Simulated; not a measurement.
**Al2O3: tests of the settings**

The task, for Al2O3: sweep the functional.

Method: DFT r2SCAN, scalar-relativistic, plane waves, PAW for the base; runs at other levels say so in their headings and inputs.

1 further run of the same task is left out (set aside as unsound or not needed).

### 1 The structure to begin with

It takes space group R3m (No. 160, trigonal). The conventional cell has a = 3.002 Å, b = 3.002 Å, c = 17.300 Å, α = 90.00°, β = 90.00°, γ = 120.00°. Al (site symmetry 3m) is surrounded by 6 O at 1.96 to 1.98 Å. Al (site symmetry 3m) is surrounded by 5 O at 1.73 to 1.96 Å. O (site symmetry 3m) has 3 Al at 1.73 Å as nearest neighbours. O (site symmetry 3m) has 4 Al at 1.92 to 1.98 Å as nearest neighbours. Around O (site symmetry 3m) lie 4 Al at 1.96 Å.

As a file:

```
Al O
1.0
     1.50084    0.86651    5.76671
    -1.50084    0.86651    5.76671
     0.00000   -1.73302    5.76671
Al O
2 3
Direct
  0.80706 0.80706 0.80706
  0.30674 0.30674 0.30674
  0.97183 0.97183 0.97183
  0.41788 0.41788 0.41788
  0.19349 0.19349 0.19349
```

Source of the structure: the Materials Project (structure only). It is taken as it stands there.

### 2 The base run, which the others are set against

input.yaml

```yaml
crystal:
  lattice:
    - [1.500843248, 0.8665122532, 5.76671378]
    - [-1.500843248, 0.8665122532, 5.76671378]
    - [0.0, -1.7330245065, 5.76671378]
  atoms:
    - { symbol: Al, position: [0.80706128, 0.80706128, 0.80706128] }
    - { symbol: Al, position: [0.30673961, 0.30673961, 0.30673961] }
    - { symbol: O, position: [0.97182741, 0.97182741, 0.97182741] }
    - { symbol: O, position: [0.41787587, 0.41787587, 0.41787587] }
    - { symbol: O, position: [0.19349481, 0.19349481, 0.19349481] }
basis:
  ecutwfc: 500
kpoints:
  mp_grid: { grid: [12, 12, 12] }
hamiltonian:
  xc: r2scan
scf:
  occupations: { method: gaussian, width: 0.02 }
output:
  forces: true
  stress: true
  eigenvalues: true
  populations: true
  write_density: true
  write_potential: true
  elf: true
  volumetric_format: npy
```

Its results, from an earlier run: -558.9561 eV/atom at zero smearing, pressure 0.68 GPa, largest force 0.023 eV/Å, gap on the mesh 5.09 eV, in 8 SCF cycles and 92 s.

### 3 Functional set to LDA

Changes to input.yaml since step 2:

```diff
@@ -12,3 +12,3 @@
 basis:
-  ecutwfc: 500
+  ecutwfc: 420
 kpoints:
@@ -16,3 +16,3 @@
 hamiltonian:
-  xc: r2scan
+  xc: lda
 scf:
@@ -23,6 +23 @@
   eigenvalues: true
-  populations: true
-  write_density: true
-  write_potential: true
-  elf: true
-  volumetric_format: npy
```

The run is started by

```sh
$ dft run input.yaml --threads 1 --pin off --max-ram 2560MiB --backend cpu --events-out ev --progress --plain --runs-dir out
```

Log:

```text
Warning: RAYON_NUM_THREADS=1 ignored (pool sized by the plan → 1); use --threads N
basis.fft_grid_basis auto: the FFT boxes are laid along the combinations [[1, 0, -1], [0, 1, -1], [0, 0, 1]] of the cell's own vectors, 3.002, 3.002 and 6.021 Å long. The dense box has 24×24×45 points. Along the cell's own vectors, as sized, it would have 45×45×45, 3.52 times as many. Of the 6 symmetry operations that the crystal satisfies within crystal.symmetry.tolerance (time reversal apart; of a slab, those that keep its plane) the dense box along the cell's own vectors carries 6, and the one as laid loses 4 of those. basis.fft_grid_basis: typed keeps the cell's own vectors: state it where this run's energies or levels are differenced outside the engine with another run's, or held beside a run that keeps those vectors.
Engine: dft, x86_64-unknown-linux-gnu
Pseudopotentials: kind: paw
Pseudopotential: Al, paw, valence charge 3, recommended cutoff 420 eV (normal), Al.paw
Pseudopotential: O, paw, valence charge 6, recommended cutoff 420 eV (normal), O.paw
Functional definition: SPW92
  exchange = slater_x
  correlation = pw_c
Crystal: 5 atoms, lattice volume = 44.998 Å³
Basis set: ecut = 420 eV, 841 PW (Γ), FFT grids on a1−a3, a2−a3, a3
Bands: 17, of which v1, the nominal top of the filled ones, is band 12 counted from 1 (11 counted from 0)
Symmetry: 6 space group operations
Space group: R3m (ITA 160), of the structure as read, at distance tolerance 3.6e-5 Å
k-points: 189 of 1728 (time reversal used)
Non-local potential: Al, projectors of the file, l = 0: 2, l = 1: 2, l = 2: 1
Non-local potential: O, projectors of the file, l = 0: 2, l = 1: 2, l = 2: 1
PAW form: soft (Blöchl's): semilocal exchange-correlation on the pseudo side does not see the compensation charge
PAW frozen core: Al, regenerated for the run's functional, and the local potential with it (the file was generated under x = pbe(κ = 0.804, μ = 0.2195149727645171), c = pbe(β = 0.06672455060314922))
PAW frozen core: O, regenerated for the run's functional, and the local potential with it (the file was generated under x = pbe(κ = 0.804, μ = 0.2195149727645171), c = pbe(β = 0.06672455060314922))
PAW one-centre angular grid: Al, 110 points (default); XC on 64 Gauss nodes
PAW one-centre angular grid: O, 110 points (default); XC on 64 Gauss nodes
Initial density: superposition of atomic densities (neutral atoms: chi_scale 0, normalization atom), corrected by the library's trained network
Initial wavefunctions: pseudopotential atomic-orbital guess
Functional: x = slater, c = lda
SCF iter   1: F=—  HF=-2699.368921 eV  |F-HF|=—  |Δ(HF+E_count)|=         —  Δρ=1.53e-2  dr2=9.43e-2  ethr=1.77e-3  ⟨swp⟩=6.3  Hψ=19409  notcnv=0
preconditioner: auto → none  [insulator: Δε(μ)=4.059 eV  Ē_g=16.399 eV  σ=0.020 eV  W_gap=1.00  n_scr=10 (ndim 8)  ℏωp=27.1 eV  f_vac=0.000  D(μ)=0.00/eV (n_scr^D=0)  ε∞_Penn≈3.7]
SCF iter   2: F=—  HF=-2699.341308 eV  |F-HF|=—  |Δ(HF+E_count)|=   2.76e-2  Δρ=2.94e-3  dr2=2.77e-3  ethr=3.93e-4  ⟨swp⟩=2.9  Hψ=7229  notcnv=0  defer=184
SCF iter   3: F=—  HF=-2699.340366 eV  |F-HF|=—  |Δ(HF+E_count)|=   9.42e-4  Δρ=1.10e-3  dr2=2.78e-4  ethr=1.16e-5  ⟨swp⟩=3.0  Hψ=5321  notcnv=0
automatic band count: iteration 3 solves 16 bands in place of 17: the levels show a gap, and the empty bands left out lie too high to hold charge; the band table lists the bands solved (type scf.n_extra_bands for more)
SCF iter   4: F=—  HF=-2699.340256 eV  |F-HF|=—  |Δ(HF+E_count)|=   1.10e-4  Δρ=7.31e-5  dr2=2.40e-6  ethr=1.16e-6  ⟨swp⟩=2.0  Hψ=4734  notcnv=0
SCF iter   5: F=—  HF=-2699.340255 eV  |F-HF|=—  |Δ(HF+E_count)|=   8.33e-7  Δρ=1.71e-5  dr2=5.79e-8  ethr=9.98e-9  ⟨swp⟩=2.0  Hψ=4603  notcnv=0
SCF iter   6: F=-2699.340255 eV  HF=-2699.340255 eV  |F-HF|=4.91e-9  |Δ(HF+E_count)|=   8.47e-9  Δρ=5.20e-6  dr2=6.87e-9  ethr=2.41e-10  ⟨swp⟩=2.0  Hψ=10800  notcnv=0
SCF 1 converged in 6 iterations: F = -2699.340255 eV  dr2 = 6.87e-9
SCF converged after 6 iterations
Free energy (F): -2699.340255 eV
Harris-Foulkes:  -2699.340255 eV  (|F-HF|=4.91e-9)
Internal energy: -2699.340255 eV  (E = F + TS)
E sigma→0 (E₀):  -2699.340255 eV
Fermi energy:    9.613166 eV
--- Per-component energies (eV) ---
  E_band       = 12.776738
  E_kinetic    = 586.121242
  E_local      = -1033.332651  (includes V_loc(G=0)·N_el)
  E_nonlocal   = 169.751091
  E_hartree    = 377.904058
  E_xc         = -301.072818
  E_vxc        = -344.732183  (∫ρ·V_xc dr)
  E_paw        = -1330.169885  (= ΣΔE_a)
  E_vpaw       = -120.846310  (= ΣTr[D̂ρ^β])
  E_aug_tail   = 0.007745  (compensation charges beyond the density's cutoff)
  E_ewald      = -1168.951235
  E_core_change = 0.402198  (= ΣΔE_core)
  E_smearing   = -0.000000  (= −TS)
  E_closure    = 0.000000  (closes the sum)
  Σ components = -2699.340255   (vs F -2699.340255, Δ=0.00e0)
--- Forces (eV/Å), atoms counted from 1 ---
  atom   1  Al    -0.00000000     0.00000000    -0.01855935
  atom   2  Al     0.00000000    -0.00000000     0.00718267
  atom   3  O      0.00000000    -0.00000000     0.00049453
  atom   4  O     -0.00000000    -0.00000000     0.01406715
  atom   5  O      0.00000000     0.00000000    -0.00319491
  max |Σ_I F_I| component: 9.92e-6 eV/Å
--- Stress (GPa, compression-positive) ---
       -3.667219       0.000000       0.000000
        0.000000      -3.667219       0.000000
        0.000000       0.000000      -4.398184
  P = ⅓ Tr σ = -3.9109 GPa (-39.109 kbar)
--- Band table (eV; the first three rows and the last of 189) ---
  k-point 0: bands = ["-12.1037", "-10.3032", "-9.1354", "2.4451", "3.0010", "3.5926", "3.5926", "5.5759", "5.5759", "6.4764", "6.4764", "7.5048", "11.7215", "15.0308", "15.1966", "19.7428"]
  k-point 1: bands = ["-12.0292", "-10.2620", "-9.1036", "2.2467", "2.9510", "3.5470", "3.6011", "5.4462", "5.4879", "6.1926", "6.4833", "7.4054", "12.1259", "15.2355", "15.3939", "19.4605"]
  k-point 2: bands = ["-11.8156", "-10.1445", "-9.0231", "1.7717", "2.7314", "3.4271", "3.5732", "5.0084", "5.2715", "5.7932", "6.4827", "7.1541", "13.0096", "15.5063", "16.0274", "18.9162"]
  k-point 188: bands = ["-11.8345", "-10.9763", "-8.6541", "1.3709", "3.5777", "3.5777", "5.3289", "5.6502", "5.6502", "5.7008", "6.4149", "6.4149", "13.1670", "13.8808", "14.9837", "19.6762"]
```

Run time: 29 s. Hardware: 1 thread of Intel Xeon at 2.50GHz (Skylake/Cascade Lake), shared host; peak memory 0.43 GiB.

This run gives -539.8681 eV/atom at zero smearing, pressure -3.91 GPa, largest force 0.019 eV/Å and a gap of 4.22 eV on the mesh.

### 4 Functional: PBE

Changes to input.yaml since step 3:

```diff
@@ -16,3 +16,3 @@
 hamiltonian:
-  xc: lda
+  xc: pbe
 scf:
```

The run is started by

```sh
$ dft run input.yaml --threads 1 --pin off --max-ram 2560MiB --backend cpu --events-out ev --progress --plain --runs-dir out
```

Log:

```text
Warning: RAYON_NUM_THREADS=1 ignored (pool sized by the plan → 1); use --threads N
basis.fft_grid_basis auto: the FFT boxes are laid along the combinations [[1, 0, -1], [0, 1, -1], [0, 0, 1]] of the cell's own vectors, 3.002, 3.002 and 6.021 Å long. The dense box has 24×24×45 points. Along the cell's own vectors, as sized, it would have 45×45×45, 3.52 times as many. Of the 6 symmetry operations that the crystal satisfies within crystal.symmetry.tolerance (time reversal apart; of a slab, those that keep its plane) the dense box along the cell's own vectors carries 6, and the one as laid loses 4 of those. basis.fft_grid_basis: typed keeps the cell's own vectors: state it where this run's energies or levels are differenced outside the engine with another run's, or held beside a run that keeps those vectors.
[... 4 set-up lines as earlier in the session ...]
Functional definition: PBE
  parameter kappa = 0.804
  parameter beta = 0.06672455060314922
  exchange = pbe_x(kappa = kappa, mu = beta*pi^2/3)
  correlation = pbe_c(beta = beta)
Crystal: 5 atoms, lattice volume = 44.998 Å³
Basis set: ecut = 420 eV, 841 PW (Γ), FFT grids on a1−a3, a2−a3, a3, exchange–correlation on 48×48×90 points (8 copies of the dense FFT grid, shifted against one another)
Bands: 17, of which v1, the nominal top of the filled ones, is band 12 counted from 1 (11 counted from 0)
[... 2 set-up lines as earlier in the session ...]
k-points: 189 of 1728 (time reversal used)
[... 7 set-up lines as earlier in the session ...]
Functional: x = pbe(κ = 0.804, μ = 0.2195149727645171), c = pbe(β = 0.06672455060314922)
SCF iter   1: F=—  HF=-2784.313693 eV  |F-HF|=—  |Δ(HF+E_count)|=         —  Δρ=2.55e-3  dr2=4.12e-3  ethr=1.77e-3  ⟨swp⟩=6.3  Hψ=19290  notcnv=0
preconditioner: auto → none  [insulator: Δε(μ)=4.310 eV  Ē_g=16.790 eV  σ=0.020 eV  W_gap=1.00  n_scr=10 (ndim 8)  ℏωp=27.1 eV  f_vac=0.000  D(μ)=0.00/eV (n_scr^D=0)  ε∞_Penn≈3.6]
SCF iter   2: F=—  HF=-2784.313348 eV  |F-HF|=—  |Δ(HF+E_count)|=   3.46e-4  Δρ=9.55e-4  dr2=3.26e-4  ethr=1.72e-5  ⟨swp⟩=2.7  Hψ=7429  notcnv=0  defer=189
SCF iter   3: F=—  HF=-2784.313528 eV  |F-HF|=—  |Δ(HF+E_count)|=   1.81e-4  Δρ=3.58e-4  dr2=2.85e-5  ethr=1.36e-6  ⟨swp⟩=2.9  Hψ=4922  notcnv=0
automatic band count: iteration 3 solves 16 bands in place of 17: the levels show a gap, and the empty bands left out lie too high to hold charge; the band table lists the bands solved (type scf.n_extra_bands for more)
SCF iter   4: F=—  HF=-2784.313547 eV  |F-HF|=—  |Δ(HF+E_count)|=   1.87e-5  Δρ=6.62e-5  dr2=8.33e-7  ethr=1.19e-7  ⟨swp⟩=2.0  Hψ=4734  notcnv=0
iter 5 did not close the SCF: its close was put off for the readings that it lacked (scf_convergence_deferred on its scf_iter line)
SCF iter   5: F=-2784.313548 eV  HF=-2784.313548 eV  |F-HF|=2.93e-8  |Δ(HF+E_count)|=   7.28e-7  Δρ=1.31e-5  dr2=4.42e-8  ethr=3.47e-9  ⟨swp⟩=2.0  Hψ=4744  notcnv=0
SCF iter   6: F=-2784.313548 eV  HF=-2784.313548 eV  |F-HF|=7.32e-11  |Δ(HF+E_count)|=   4.12e-8  Δρ=3.86e-6  dr2=4.85e-9  ethr=1.84e-10  ⟨swp⟩=2.0  Hψ=10820  notcnv=0
SCF 1 converged in 6 iterations: F = -2784.313548 eV  dr2 = 4.85e-9
SCF converged after 6 iterations
Free energy (F): -2784.313548 eV
Harris-Foulkes:  -2784.313548 eV  (|F-HF|=7.32e-11)
Internal energy: -2784.313548 eV  (E = F + TS)
E sigma→0 (E₀):  -2784.313548 eV
Fermi energy:    10.002293 eV
--- Per-component energies (eV) ---
  E_band       = 20.141137
  E_kinetic    = 590.606651
  E_local      = -1034.181090  (includes V_loc(G=0)·N_el)
  E_nonlocal   = 162.776148
  E_hartree    = 382.797086
  E_xc         = -306.227170
  E_vxc        = -347.702576  (∫ρ·V_xc dr)
  E_paw        = -1411.141549  (= ΣΔE_a)
  E_vpaw       = -116.959069  (= ΣTr[D̂ρ^β])
  E_aug_tail   = 0.007610  (compensation charges beyond the density's cutoff)
  E_ewald      = -1168.951235
  E_smearing   = -0.000000  (= −TS)
  E_closure    = -0.000000  (closes the sum)
  Σ components = -2784.313548   (vs F -2784.313548, Δ=0.00e0)
--- Forces (eV/Å), atoms counted from 1 ---
  atom   1  Al    -0.00000000     0.00000000    -0.02162538
  atom   2  Al     0.00000000    -0.00000000     0.00267479
  atom   3  O      0.00000000     0.00000000    -0.00910925
  atom   4  O     -0.00000000     0.00000000    -0.05018127
  atom   5  O      0.00000000    -0.00000000     0.07822868
  max |Σ_I F_I| component: 1.24e-5 eV/Å
--- Stress (GPa, compression-positive) ---
        8.051213       0.000000       0.000000
        0.000000       8.051213       0.000000
        0.000000       0.000000       6.921264
  P = ⅓ Tr σ = 7.6746 GPa (76.746 kbar)
--- Band table (eV; the first three rows and the last of 189) ---
  k-point 0: bands = ["-11.9834", "-10.2229", "-9.0732", "2.8287", "3.3934", "3.9604", "3.9604", "5.9488", "5.9488", "6.8414", "6.8414", "7.8520", "12.1526", "15.5797", "15.7328", "20.4117"]
  k-point 1: bands = ["-11.9117", "-10.1831", "-9.0440", "2.6334", "3.3451", "3.9160", "3.9705", "5.8227", "5.8628", "6.5609", "6.8477", "7.7544", "12.5615", "15.7720", "15.9433", "20.1187"]
  k-point 2: bands = ["-11.7071", "-10.0695", "-8.9702", "2.1661", "3.1341", "3.7991", "3.9454", "5.3909", "5.6506", "6.1686", "6.8464", "7.5074", "13.4634", "16.0440", "16.5840", "19.5425"]
  k-point 188: bands = ["-11.7350", "-10.8480", "-8.6306", "1.7996", "3.9460", "3.9460", "5.6976", "6.0215", "6.0215", "6.0383", "6.7812", "6.7812", "13.6280", "14.3429", "15.5726", "20.3409"]
```

Wall time 25 s (1 thread of Intel Xeon at 2.50GHz (Skylake/Cascade Lake), shared host); peak memory 0.45 GiB.

Result: -556.8627 eV/atom at zero smearing, pressure 7.67 GPa, largest force 0.078 eV/Å and a gap of 4.30 eV on the mesh.

### 5 Functional: PBEsol

Changes to input.yaml since step 4:

```diff
@@ -16,3 +16,3 @@
 hamiltonian:
-  xc: pbe
+  xc: pbesol
 scf:
```

The run is started by

```sh
$ dft run input.yaml --threads 1 --pin off --max-ram 2560MiB --backend cpu --events-out ev --progress --plain --runs-dir out
```

Log:

```text
Warning: RAYON_NUM_THREADS=1 ignored (pool sized by the plan → 1); use --threads N
basis.fft_grid_basis auto: the FFT boxes are laid along the combinations [[1, 0, -1], [0, 1, -1], [0, 0, 1]] of the cell's own vectors, 3.002, 3.002 and 6.021 Å long. The dense box has 24×24×45 points. Along the cell's own vectors, as sized, it would have 45×45×45, 3.52 times as many. Of the 6 symmetry operations that the crystal satisfies within crystal.symmetry.tolerance (time reversal apart; of a slab, those that keep its plane) the dense box along the cell's own vectors carries 6, and the one as laid loses 4 of those. basis.fft_grid_basis: typed keeps the cell's own vectors: state it where this run's energies or levels are differenced outside the engine with another run's, or held beside a run that keeps those vectors.
[... 4 set-up lines as earlier in the session ...]
Functional definition: PBEsol
  exchange = pbesol_x
  correlation = pbesol_c
Crystal: 5 atoms, lattice volume = 44.998 Å³
Basis set: ecut = 420 eV, 841 PW (Γ), FFT grids on a1−a3, a2−a3, a3, exchange–correlation on 48×48×90 points (8 copies of the dense FFT grid, shifted against one another)
Bands: 17, of which v1, the nominal top of the filled ones, is band 12 counted from 1 (11 counted from 0)
[... 2 set-up lines as earlier in the session ...]
k-points: 189 of 1728 (time reversal used)
[... 9 set-up lines as earlier in the session ...]
Functional: x = pbesol(κ = 0.804, μ = 0.12345679012345678), c = pbesol(β = 0.046)
SCF iter   1: F=—  HF=-2738.900399 eV  |F-HF|=—  |Δ(HF+E_count)|=         —  Δρ=1.42e-2  dr2=7.08e-2  ethr=1.77e-3  ⟨swp⟩=6.3  Hψ=19338  notcnv=0
preconditioner: auto → none  [insulator: Δε(μ)=4.047 eV  Ē_g=16.546 eV  σ=0.020 eV  W_gap=1.00  n_scr=10 (ndim 8)  ℏωp=27.1 eV  f_vac=0.000  D(μ)=0.00/eV (n_scr^D=0)  ε∞_Penn≈3.7]
SCF iter   2: F=—  HF=-2738.879773 eV  |F-HF|=—  |Δ(HF+E_count)|=   2.06e-2  Δρ=1.72e-3  dr2=1.38e-3  ethr=2.95e-4  ⟨swp⟩=2.9  Hψ=7468  notcnv=0  defer=177
SCF iter   3: F=—  HF=-2738.879586 eV  |F-HF|=—  |Δ(HF+E_count)|=   1.88e-4  Δρ=6.80e-4  dr2=1.15e-4  ethr=5.76e-6  ⟨swp⟩=2.5  Hψ=5073  notcnv=0
automatic band count: iteration 3 solves 16 bands in place of 17: the levels show a gap, and the empty bands left out lie too high to hold charge; the band table lists the bands solved (type scf.n_extra_bands for more)
SCF iter   4: F=—  HF=-2738.879601 eV  |F-HF|=—  |Δ(HF+E_count)|=   1.58e-5  Δρ=8.02e-5  dr2=2.25e-6  ethr=4.80e-7  ⟨swp⟩=2.0  Hψ=4868  notcnv=0
SCF iter   5: F=—  HF=-2738.879574 eV  |F-HF|=—  |Δ(HF+E_count)|=   2.76e-5  Δρ=1.49e-5  dr2=4.81e-8  ethr=9.37e-9  ⟨swp⟩=2.0  Hψ=4712  notcnv=0
SCF iter   6: F=-2738.879574 eV  HF=-2738.879574 eV  |F-HF|=1.67e-9  |Δ(HF+E_count)|=   5.42e-9  Δρ=4.20e-6  dr2=4.75e-9  ethr=2.00e-10  ⟨swp⟩=2.0  Hψ=10845  notcnv=0
SCF 1 converged in 6 iterations: F = -2738.879574 eV  dr2 = 4.75e-9
SCF converged after 6 iterations
Free energy (F): -2738.879574 eV
Harris-Foulkes:  -2738.879574 eV  (|F-HF|=1.67e-9)
Internal energy: -2738.879574 eV  (E = F + TS)
E sigma→0 (E₀):  -2738.879574 eV
Fermi energy:    9.830201 eV
--- Per-component energies (eV) ---
  E_band       = 17.293286
  E_kinetic    = 588.018178
  E_local      = -1029.747535  (includes V_loc(G=0)·N_el)
  E_nonlocal   = 163.902300
  E_hartree    = 378.617413
  E_xc         = -302.261356
  E_vxc        = -345.382473  (∫ρ·V_xc dr)
  E_paw        = -1368.609062  (= ΣΔE_a)
  E_vpaw       = -116.739399  (= ΣTr[D̂ρ^β])
  E_aug_tail   = 0.007581  (compensation charges beyond the density's cutoff)
  E_ewald      = -1168.951235
  E_core_change = 0.144142  (= ΣΔE_core)
  E_smearing   = -0.000000  (= −TS)
  E_closure    = -0.000000  (closes the sum)
  Σ components = -2738.879574   (vs F -2738.879574, Δ=0.00e0)
--- Forces (eV/Å), atoms counted from 1 ---
  atom   1  Al    -0.00000000     0.00000000    -0.02052199
  atom   2  Al     0.00000000    -0.00000000     0.00283360
  atom   3  O      0.00000000     0.00000000    -0.01108831
  atom   4  O     -0.00000000     0.00000000    -0.03247177
  atom   5  O      0.00000000    -0.00000000     0.06124189
  max |Σ_I F_I| component: 6.59e-6 eV/Å
--- Stress (GPa, compression-positive) ---
        3.071300       0.000000       0.000000
        0.000000       3.071300       0.000000
        0.000000       0.000000       1.464555
  P = ⅓ Tr σ = 2.5357 GPa (25.357 kbar)
--- Band table (eV; the first three rows and the last of 189) ---
  k-point 0: bands = ["-12.0470", "-10.2689", "-9.1131", "2.6703", "3.2287", "3.8398", "3.8398", "5.8167", "5.8167", "6.7196", "6.7196", "7.7434", "11.9170", "15.3134", "15.4881", "20.1324"]
  k-point 1: bands = ["-11.9739", "-10.2285", "-9.0827", "2.4764", "3.1796", "3.7944", "3.8444", "5.6878", "5.7291", "6.4328", "6.7263", "7.6443", "12.3294", "15.5261", "15.6810", "19.8449"]
  k-point 2: bands = ["-11.7647", "-10.1134", "-9.0056", "2.0096", "2.9636", "3.6750", "3.8090", "5.2486", "5.5135", "6.0344", "6.7255", "7.3935", "13.2295", "15.8111", "16.3118", "19.2744"]
  k-point 188: bands = ["-11.7867", "-10.9201", "-8.6511", "1.6163", "3.8248", "3.8248", "5.5561", "5.8910", "5.8910", "5.9115", "6.6583", "6.6583", "13.3892", "14.1359", "15.2827", "20.0597"]
```

Run time: 27 s. Hardware: 1 thread of Intel Xeon at 2.50GHz (Skylake/Cascade Lake), shared host; peak memory 0.45 GiB.

Read-out: -547.7759 eV/atom at zero smearing, pressure 2.54 GPa, largest force 0.061 eV/Å and a gap of 4.17 eV on the mesh.

### 6 What the functional changes

The atoms stay where they are; pressure is positive in compression.

| functional | mesh | cutoff (eV) | gap on the mesh (eV) | pressure (GPa) | largest force (eV/Å) | CPU time | time against the first |
| --- | --- | --- | --- | --- | --- | --- | --- |
| r2SCAN | 12×12×12 | 500 | 5.09 | 0.7 | 0.023 | 92 s | 1 |
| LDA | 12×12×12 | 420 | 4.22 | -3.9 | 0.019 | 29 s | 0.32 |
| PBE | 12×12×12 | 420 | 4.30 | 7.7 | 0.078 | 25 s | 0.27 |
| PBEsol | 12×12×12 | 420 | 4.17 | 2.5 | 0.061 | 27 s | 0.3 |

The times were taken beside other jobs on the same host; read them as orders of magnitude.

### 7 Summary of results

| quantity | value |
| --- | --- |
| gap on the mesh (eV) by functional | r2SCAN: 5.09; LDA: 4.22; PBE: 4.30; PBEsol: 4.17 |

The gap on the mesh runs from 4.17 eV (PBEsol) to 5.09 eV (r2SCAN). At this one cell the pressure rises in the order LDA, r2SCAN, PBEsol, PBE: the lower it is, the smaller the cell that the functional prefers.
